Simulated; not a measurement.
# An interface of ZnS on Si, part 3 of 4

This session takes Si and sets out to find the bulk's equilibrium cell, relax bulk ZnS, strain ZnS to the base's plane, then build the interface, and read its line-up and energy.

DFT PBE, scalar-relativistic, plane waves, PAW.

### Step 10. Band edges of the strained film

The input, input.yaml:

```yaml
crystal:
  lattice:
    - [3.8679403874, 0.0, 0.0]
    - [-1.9339701937, 3.3497346358, 0.0]
    - [0.0, 2.2331564239, 3.1347821807]
  atoms:
    - { symbol: Zn, position: [0.0003200946, 0.0006401892, -0.0009602838] }
    - { symbol: S, position: [0.7496799054, 0.4993598108, 0.7509602838] }
basis:
  ecutwfc: 420
kpoints:
  mp_grid: { grid: [9, 9, 9] }
  band_path: { path: [VBM, CBM], npoints: 2 }
hamiltonian:
  xc: pbe
scf:
  occupations: { method: gaussian, width: 0.02 }
output:
  forces: true
  stress: true
  eigenvalues: true
```

Launch:

```bash
> dft run input.yaml --threads 4 --pin off --max-ram 8192MiB --backend cpu --events-out ev --progress --plain --runs-dir out
```

The program printed, cut to the lines that bear on the results:

```text
Warning: RAYON_NUM_THREADS=4 ignored (pool sized by the plan → 4); use --threads N
[...]
Pseudopotentials: kind: paw
Pseudopotential: Zn, paw, valence charge 12, recommended cutoff 420 eV (normal), Zn.paw
Pseudopotential: S, paw, valence charge 6, recommended cutoff 420 eV (normal), S.paw
Functional definition: PBE
[...]
Crystal: 2 atoms, lattice volume = 40.616 Å³
[...]
  atom   1  Zn     0.00000000    -0.00000000    -0.00891399
  atom   2  S      0.00000000     0.00000000     0.00891225
[...]
--- Stress (GPa, compression-positive) ---
       -0.731061       0.000000      -0.000000
        0.000000      -0.731061       0.000000
       -0.000000       0.000000       0.000380
  P = ⅓ Tr σ = -0.4872 GPa (-4.872 kbar)
--- Band table (eV; the first three rows and the last of 85) ---
  k-point 0: bands = ["-7.5291", "-0.8108", "-0.8108", "-0.8091", "-0.3442", "-0.3442", "5.4039", "5.4039", "5.4374", "7.3987", "11.7728", "11.7728", "11.8694"]
[...]
```

Run time: 3.5 s. Hardware: 4 threads of Intel Xeon Platinum 8259CL at 2.50GHz (Skylake/Cascade Lake), shared host; peak memory 0.43 GiB.

### Step 11. Variant: mp_grid.grid [7, 7, 7]

Edit input.yaml of step 10 so:

```diff
@@ -11,4 +11,3 @@
 kpoints:
-  mp_grid: { grid: [9, 9, 9] }
-  band_path: { path: [VBM, CBM], npoints: 2 }
+  mp_grid: { grid: [7, 7, 7] }
 hamiltonian:
@@ -19,3 +18,3 @@
   forces: true
+  eigenvalues: true
   stress: true
-  eigenvalues: true
```

Launch:

```bash
> dft run input.yaml --threads 4 --pin off --max-ram 8192MiB --backend cpu --events-out ev --progress --plain --runs-dir out
```

The program printed, cut to the lines that bear on the results:

```text
Warning: RAYON_NUM_THREADS=4 ignored (pool sized by the plan → 4); use --threads N
[...]
Pseudopotentials: kind: paw
Pseudopotential: Zn, paw, valence charge 12, recommended cutoff 420 eV (normal), Zn.paw
Pseudopotential: S, paw, valence charge 6, recommended cutoff 420 eV (normal), S.paw
Functional definition: PBE
[...]
Crystal: 2 atoms, lattice volume = 40.616 Å³
[...]
  atom   1  Zn     0.00000000    -0.00000000    -0.00889661
  atom   2  S      0.00000000     0.00000000     0.00889478
[...]
--- Stress (GPa, compression-positive) ---
       -0.727636       0.000000      -0.000000
        0.000000      -0.727636       0.000000
       -0.000000       0.000000       0.004093
  P = ⅓ Tr σ = -0.4837 GPa (-4.837 kbar)
--- Band table (eV; the first three rows and the last of 44) ---
  k-point 0: bands = ["-7.5283", "-0.8107", "-0.8107", "-0.8090", "-0.3441", "-0.3441", "5.4047", "5.4047", "5.4382", "7.3992", "11.7731", "11.7731", "11.8697"]
[...]
```

Run time: 1.2 s. Hardware: 4 threads of Intel Xeon Platinum 8259CL at 2.50GHz (Skylake/Cascade Lake), shared host; peak memory 0.39 GiB.

| run | ending | energy change | pressure (GPa) | gap (eV) | force (eV/Å) | cycles | time |
| --- | --- | --- | --- | --- | --- | --- | --- |
| step 10 | converged | 0 | -0.5 | 1.96 | 0.01 | 6 | 3.5 s |
| variant | converged | +0.4 meV/atom | -0.5 | 1.96 | 0.01 | 6 | 1.2 s |

Changing the k-point mesh leaves the energy as it was (+0.4 meV/atom).

### Step 12. Building the stack

4 atoms of ZnS (111) lie on 10 atoms of Si (111), repeated as a superlattice. The planes that meet are Si and S at one interface, Si and Zn at the other. The film is shifted by (0, 0) of the plane's vectors.

The stack as built. Layers, bottom to top:

| plane | atoms per cell | height over the lowest (Å) |
| --- | --- | --- |
| 1 | Si | 0.00 |
| 2 | Si | 0.79 |
| 3 | Si | 3.16 |
| 4 | Si | 3.95 |
| 5 | Si | 6.32 |
| 6 | Si | 7.11 |
| 7 | Si | 9.47 |
| 8 | Si | 10.26 |
| 9 | Si | 12.63 |
| 10 | Si | 13.42 |
| 11 | S | 15.64 |
| 12 | Zn | 16.42 |
| 13 | S | 18.78 |
| 14 | Zn | 19.55 |

(Part 3 of 4 ends here.)
